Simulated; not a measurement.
# The bromine atom (doublet): density functionals in aug-cc-pVDZ

What do functionals of several rungs give for the bromine atom (doublet)?

Computed with an electronic-structure code, Gaussian basis. Level: aug-cc-pVDZ, all electrons in the functionals, frozen cores in the correlation of double hybrids and RPA.

The runs, in order: SPW92, PBE, BLYP, revPBE, r2SCAN, B97M-V, PBE0, B3LYP, r2SCANh, r2SCAN0, BHLYP, CAM-B3LYP, wB97X-V, wB97M-V, HSE06, B2PLYP, PBE-QIDH, RPA-PBE.

6 further runs of the same task are left out: 6 set aside as unsound or not needed.

## 1. The atom

A free atom, in its lowest state of this spin that the program finds. No spin-orbit coupling is included. The filled d shell of Br may be among the frozen orbitals whatever the setting's name suggests; the logs give the count.

1 atom, charge 0, spin multiplicity 2.

No dispersion term is added; B97M-V, wB97X-V, wB97M-V hold VV10 nonlocal correlation. B3LYP takes the VWN-RPA correlation. HSE06 is the plane-wave form.

## 2. SPW92 (unrestricted)

Input file in.yaml:

```yaml
crystal:
  periodic: [false, false, false]
  atoms:
    - {symbol: Br, position_ang: [0.000000, 0.000000, 0.000000]}
basis:
  gaussian: {orbitals: aug-cc-pVDZ}
magnetization: {spin_polarized: true, initial_magnetization: 1}
hamiltonian: {xc: {name: SPW92}}
```

Run with:

```console
dft run in.yaml --threads 1 --pin off --events-out ev --progress --plain --max-ram 3916MiB
```

The log of the run:

```text
Functional definition: SPW92
  name "SPW92"
  cite "Dirac, Proc. Camb. Phil. Soc. 26, 376 (1930) doi:10.1017/S0305004100016108"
  cite "Slater, Phys. Rev. 81, 385 (1951) doi:10.1103/PhysRev.81.385"
  cite "Perdew & Wang, Phys. Rev. B 45, 13244 (1992) doi:10.1103/PhysRevB.45.13244"
  exchange = slater_x
  correlation = pw_c
340 factors; their error is unknown
mean field evaluation 1: about -69947.0141 eV, gradient 3.3e0 eV
mean field evaluation 2: about -69946.9534 eV, gradient 4.2e0 eV
mean field evaluation 4: about -69947.0349 eV, gradient 2.5e0 eV
mean field evaluation 8: about -69947.0351 eV, gradient 2.5e0 eV
mean field evaluation 16: about -69947.0774 eV, gradient 3.1e-2 eV
mean field evaluation 32: about -69947.0773 eV, gradient 6.5e-2 eV
mean field -69947.07737064 eV, -2570.5076815390 hartree, gradient 1.3e-5 eV, S^2 0.750727; 2 other end points of the search recorded, 0 dependent functions left out
reference -69947.07740676 eV, -2570.5076828663 hartree; 18, 17 occupied and 18, 19 virtual orbitals, 340 factors
Total energy: -69947.07740676 eV, -2570.5076828663 hartree
```

It took 0.58 s on 1 thread of Intel Xeon, shared host.

From the report: ⟨S²⟩ of the determinant 0.751 (pure doublet: 0.75).

## 3. PBE (unrestricted)

Changes to in.yaml since step 2:

```diff
@@ -7,2 +7,3 @@
 magnetization: {spin_polarized: true, initial_magnetization: 1}
-hamiltonian: {xc: {name: SPW92}}
+hamiltonian: {xc: {name: PBE}}
+output: {orbitals: {seedname: orbitals}}
```

Launched as before.

The log of the run:

```text
Functional definition: PBE
  name "PBE"
  cite "Perdew, Burke & Ernzerhof, Phys. Rev. Lett. 77, 3865 (1996) doi:10.1103/PhysRevLett.77.3865"
  parent pbe
  parameter kappa = 0.804
  parameter beta = 0.06672455060314922
  exchange = pbe_x(kappa = kappa, mu = beta*pi^2/3)
  correlation = pbe_c(beta = beta)
340 factors; their error is unknown
mean field evaluation 1: about -70033.7714 eV, gradient 3.0e0 eV
mean field evaluation 2: about -70033.7033 eV, gradient 4.1e0 eV
mean field evaluation 4: about -70033.8226 eV, gradient 1.2e0 eV
mean field evaluation 8: about -70033.8293 eV, gradient 2.1e-2 eV
mean field evaluation 16: about -70033.7103 eV, gradient 4.0e0 eV
mean field evaluation 32: about -70033.8293 eV, gradient 4.7e-6 eV
mean field -70033.82931134 eV, -2573.6957565572 hartree, gradient 4.7e-6 eV, S^2 0.751379; 2 other end points of the search recorded, 0 dependent functions left out
reference -70033.82934993 eV, -2573.6957579753 hartree; 18, 17 occupied and 18, 19 virtual orbitals, 340 factors
Total energy: -70033.82934993 eV, -2573.6957579753 hartree
```

Run time: 0.88 s. Hardware: 1 thread of Intel Xeon, shared host.

From the report: ⟨S²⟩ of the determinant 0.751 (pure doublet: 0.75).

## 4. BLYP (unrestricted)

Changes to in.yaml since step 3:

```diff
@@ -7,3 +7,2 @@
 magnetization: {spin_polarized: true, initial_magnetization: 1}
-hamiltonian: {xc: {name: PBE}}
-output: {orbitals: {seedname: orbitals}}
+hamiltonian: {xc: {name: BLYP}}
```

Same command.

The log of the run:

```text
Functional definition: BLYP
  name "BLYP"
  cite "Becke, Phys. Rev. A 38, 3098 (1988) doi:10.1103/PhysRevA.38.3098"
  cite "Lee, Yang & Parr, Phys. Rev. B 37, 785 (1988) doi:10.1103/PhysRevB.37.785"
  parameter beta = 0.0042
  parameter a = 0.04918
  parameter b = 0.132
  parameter c = 0.2533
  parameter d = 0.349
  exchange = b88_x(beta = beta)
  correlation = lyp_c(a = a, b = b, c = c, d = d)
340 factors; their error is unknown
mean field evaluation 1: about -70045.1431 eV, gradient 3.1e0 eV
mean field evaluation 2: about -70045.0792 eV, gradient 4.1e0 eV
mean field evaluation 4: about -70045.1602 eV, gradient 2.4e0 eV
mean field evaluation 8: about -70045.1579 eV, gradient 2.5e0 eV
mean field evaluation 16: about -70045.2009 eV, gradient 3.4e-2 eV
mean field evaluation 32: about -70045.0795 eV, gradient 4.3e0 eV
mean field -70045.20093440 eV, -2574.1136559967 hartree, gradient 3.7e-5 eV, S^2 0.751106; 2 other end points of the search recorded, 0 dependent functions left out
reference -70045.20115628 eV, -2574.1136641507 hartree; 18, 17 occupied and 18, 19 virtual orbitals, 340 factors
Total energy: -70045.20115628 eV, -2574.1136641507 hartree
```

Wall time 1.1 s (1 thread of Intel Xeon, shared host).

From the report: ⟨S²⟩ of the determinant 0.751 (pure doublet: 0.75).

## 5. revPBE (unrestricted)

Changes to in.yaml since step 4:

```diff
@@ -7,2 +7,2 @@
 magnetization: {spin_polarized: true, initial_magnetization: 1}
-hamiltonian: {xc: {name: BLYP}}
+hamiltonian: {xc: {name: revPBE}}
```

Same command.

The log of the run:

```text
Functional definition: revPBE
  name "revPBE"
  cite "Zhang & Yang, Phys. Rev. Lett. 80, 890 (1998) doi:10.1103/PhysRevLett.80.890"
  cite "Perdew, Burke & Ernzerhof, Phys. Rev. Lett. 77, 3865 (1996) doi:10.1103/PhysRevLett.77.3865"
  parameter kappa = 1.245
  parameter beta = 0.06672455060314922
  exchange = pbe_x(kappa = kappa, mu = beta*pi^2/3)
  correlation = pbe_c(beta = beta)
340 factors; their error is unknown
mean field evaluation 1: about -70038.3867 eV, gradient 2.9e0 eV
mean field evaluation 2: about -70038.4389 eV, gradient 1.1e0 eV
mean field evaluation 4: about -70038.4473 eV, gradient 2.7e-2 eV
mean field evaluation 8: about -70038.4436 eV, gradient 1.2e-4 eV
mean field evaluation 16: about -70038.4436 eV, gradient 9.4e-5 eV
mean field -70038.44357161 eV, -2573.8653274946 hartree, gradient 5.0e-6 eV, S^2 0.751597; 2 other end points of the search recorded, 0 dependent functions left out
reference -70038.44361968 eV, -2573.8653292610 hartree; 18, 17 occupied and 18, 19 virtual orbitals, 340 factors
Total energy: -70038.44361968 eV, -2573.8653292610 hartree
```

Wall time 0.88 s (1 thread of Intel Xeon, shared host).

From the report: ⟨S²⟩ of the determinant 0.752 (pure doublet: 0.75).

## 6. r2SCAN (unrestricted)

Changes to in.yaml since step 5:

```diff
@@ -7,2 +7,2 @@
 magnetization: {spin_polarized: true, initial_magnetization: 1}
-hamiltonian: {xc: {name: revPBE}}
+hamiltonian: {xc: {name: r2SCAN}}
```

The command is unchanged.

The log of the run:

```text
Functional definition: r2SCAN
  name "r2SCAN"
  cite "Furness, Kaplan, Ning, Perdew & Sun, J. Phys. Chem. Lett. 11, 8208 (2020) doi:10.1021/acs.jpclett.0c02405"
  cite "Furness, Kaplan, Ning, Perdew & Sun, J. Phys. Chem. Lett. 11, 9248 (2020) doi:10.1021/acs.jpclett.0c03077"
  parent r2scan
  parameter k0 = 0.174
  parameter k1 = 0.065
  parameter a1 = 4.9479
  exchange = r2scan_x(k0 = k0, k1 = k1, a1 = a1)
  correlation = r2scan_c
340 factors; their error is unknown
mean field evaluation 1: about -70043.8843 eV, gradient 3.0e0 eV
mean field evaluation 2: about -70043.9459 eV, gradient 8.3e-1 eV
mean field evaluation 4: about -70043.9504 eV, gradient 2.8e-2 eV
mean field evaluation 8: about -70043.9453 eV, gradient 3.8e-4 eV
mean field evaluation 16: about -70043.9453 eV, gradient 1.8e-4 eV
mean field -70043.94527523 eV, -2574.0675113735 hartree, gradient 2.6e-5 eV, S^2 0.752869; 1 other end points of the search recorded, 0 dependent functions left out
reference -70043.94529554 eV, -2574.0675121197 hartree; 18, 17 occupied and 18, 19 virtual orbitals, 340 factors
Total energy: -70043.94529554 eV, -2574.0675121197 hartree
```

It took 1.7 s on 1 thread of Intel Xeon, shared host.

From the report: ⟨S²⟩ of the determinant 0.753 (pure doublet: 0.75).

## 7. B97M-V (unrestricted)

Changes to in.yaml since step 6:

```diff
@@ -7,2 +7,2 @@
 magnetization: {spin_polarized: true, initial_magnetization: 1}
-hamiltonian: {xc: {name: r2SCAN}}
+hamiltonian: {xc: {name: B97M-V}}
```

Launched as before.

The log of the run (excerpt; [...] marks lines left out):

```text
Functional definition: B97M-V
  name "B97M-V"
  cite "Mardirossian & Head-Gordon, J. Chem. Phys. 142, 074111 (2015) doi:10.1063/1.4907719"
  cite "Becke, J. Chem. Phys. 107, 8554 (1997) doi:10.1063/1.475007"
  cite "Vydrov & Van Voorhis, J. Chem. Phys. 133, 244103 (2010) doi:10.1063/1.3521275"
  # Of w^i u^j: cxij and so on, Table III.
[...]
  gx(w, u) = cx00 + cx01*u + cx02*u^2 + (cx10 + cx11*u)*w
  gss(w, u) = css00 + css02*u^2 + css10*w + (css32*w^3 + css42*w^4)*u^2
  gos(w, u) = cos00 + cos01*u + cos03*u^3 + cos10*w + cos32*w^3*u^2
[...]
      + integral(e_c_pw_mod_opposite_spin*gos(b97_w_opposite, b97_u_opposite)) + vv10(b, c)
340 factors; their error is unknown
[...]
mean field -70031.75439787 eV, -2573.6195048937 hartree, gradient 1.7e-5 eV, S^2 0.752764; 1 other end points of the search recorded, 0 dependent functions left out
reference -70031.75445747 eV, -2573.6195070840 hartree; 18, 17 occupied and 18, 19 virtual orbitals, 340 factors
Total energy: -70031.75445747 eV, -2573.6195070840 hartree
```

Run time: 2.6 s. Hardware: 1 thread of Intel Xeon, shared host.

From the report: ⟨S²⟩ of the determinant 0.753 (pure doublet: 0.75).

## 8. PBE0 (unrestricted)

Changes to in.yaml since step 7:

```diff
@@ -7,2 +7,3 @@
 magnetization: {spin_polarized: true, initial_magnetization: 1}
-hamiltonian: {xc: {name: B97M-V}}
+hamiltonian: {xc: {name: PBE0}}
+output: {orbitals: {seedname: orbitals}}
```

The command is unchanged.

The log of the run:

```text
Functional definition: PBE0
  name "PBE0"
  cite "Adamo & Barone, J. Chem. Phys. 110, 6158 (1999) doi:10.1063/1.478522"
  cite "Perdew, Burke & Ernzerhof, Phys. Rev. Lett. 77, 3865 (1996) doi:10.1103/PhysRevLett.77.3865"
  parent pbe
  parameter a = 0.25
  parameter kappa = 0.804
  parameter beta = 0.06672455060314922
  exchange = (1 - a)*pbe_x(kappa = kappa, mu = beta*pi^2/3) + a*exact_x
  correlation = pbe_c(beta = beta)
240 factors; integrals over basis functions are off by at most 2.0e-5 eV
mean field evaluation 1: about -70036.2627 eV, gradient 2.5e0 eV
mean field evaluation 2: about -70036.3087 eV, gradient 4.9e-1 eV
mean field evaluation 4: about -70036.3104 eV, gradient 2.2e-2 eV
mean field evaluation 8: about -70036.3104 eV, gradient 1.8e-5 eV
mean field -70036.31035674 eV, -2573.7869332939 hartree, gradient 2.0e-5 eV, S^2 0.752200; 0 other end points of the search recorded, 0 dependent functions left out
reference -70036.31038717 eV, -2573.7869344121 hartree; 18, 17 occupied and 18, 19 virtual orbitals, 240 factors
Total energy: -70036.31038717 eV, -2573.7869344121 hartree
```

Run time: 0.52 s. Hardware: 1 thread of Intel Xeon, shared host.

From the report: ⟨S²⟩ of the determinant 0.752 (pure doublet: 0.75).

## 9. B3LYP (unrestricted)

Changes to in.yaml since step 8:

```diff
@@ -7,3 +7,2 @@
 magnetization: {spin_polarized: true, initial_magnetization: 1}
-hamiltonian: {xc: {name: PBE0}}
-output: {orbitals: {seedname: orbitals}}
+hamiltonian: {xc: {name: B3LYP}}
```

Launched as before.

The log of the run (excerpt; [...] marks lines left out):

```text
Functional definition: B3LYP
  name "B3LYP"
  cite "Stephens, Devlin, Chabalowski & Frisch, J. Phys. Chem. 98, 11623 (1994) doi:10.1021/j100096a001"
  cite "Becke, Phys. Rev. A 38, 3098 (1988) doi:10.1103/PhysRevA.38.3098"
  cite "Lee, Yang & Parr, Phys. Rev. B 37, 785 (1988) doi:10.1103/PhysRevB.37.785"
  cite "Vosko, Wilk & Nusair, Can. J. Phys. 58, 1200 (1980) doi:10.1139/p80-159"
[...]
240 factors; integrals over basis functions are off by at most 2.0e-5 eV
[...]
mean field -70045.26296890 eV, -2574.1159357228 hartree, gradient 8.7e-6 eV, S^2 0.751616; 0 other end points of the search recorded, 0 dependent functions left out
reference -70045.26314206 eV, -2574.1159420860 hartree; 18, 17 occupied and 18, 19 virtual orbitals, 240 factors
Total energy: -70045.26314206 eV, -2574.1159420860 hartree
```

Wall time 0.58 s (1 thread of Intel Xeon, shared host).

From the report: ⟨S²⟩ of the determinant 0.752 (pure doublet: 0.75).

## 10. r2SCANh (unrestricted)

Changes to in.yaml since step 9:

```diff
@@ -7,2 +7,2 @@
 magnetization: {spin_polarized: true, initial_magnetization: 1}
-hamiltonian: {xc: {name: B3LYP}}
+hamiltonian: {xc: {name: r2SCANh}}
```

Same command.

The log of the run (excerpt; [...] marks lines left out):

```text
Functional definition: r2SCANh
  name "r2SCANh"
  cite "Bursch, Neugebauer, Ehlert & Grimme, J. Chem. Phys. 156, 134105 (2022) doi:10.1063/5.0086040"
  cite "Furness, Kaplan, Ning, Perdew & Sun, J. Phys. Chem. Lett. 11, 8208 (2020) doi:10.1021/acs.jpclett.0c02405"
  cite "Furness, Kaplan, Ning, Perdew & Sun, J. Phys. Chem. Lett. 11, 9248 (2020) doi:10.1021/acs.jpclett.0c03077"
  parent r2scan
[...]
240 factors; integrals over basis functions are off by at most 2.0e-5 eV
[...]
mean field -70043.96352579 eV, -2574.0681820690 hartree, gradient 3.7e-5 eV, S^2 0.753085; 1 other end points of the search recorded, 0 dependent functions left out
reference -70043.96354415 eV, -2574.0681827438 hartree; 18, 17 occupied and 18, 19 virtual orbitals, 240 factors
Total energy: -70043.96354415 eV, -2574.0681827438 hartree
```

Wall time 1.9 s (1 thread of Intel Xeon, shared host).

From the report: ⟨S²⟩ of the determinant 0.753 (pure doublet: 0.75).

(Continued in part 2 of 2.)
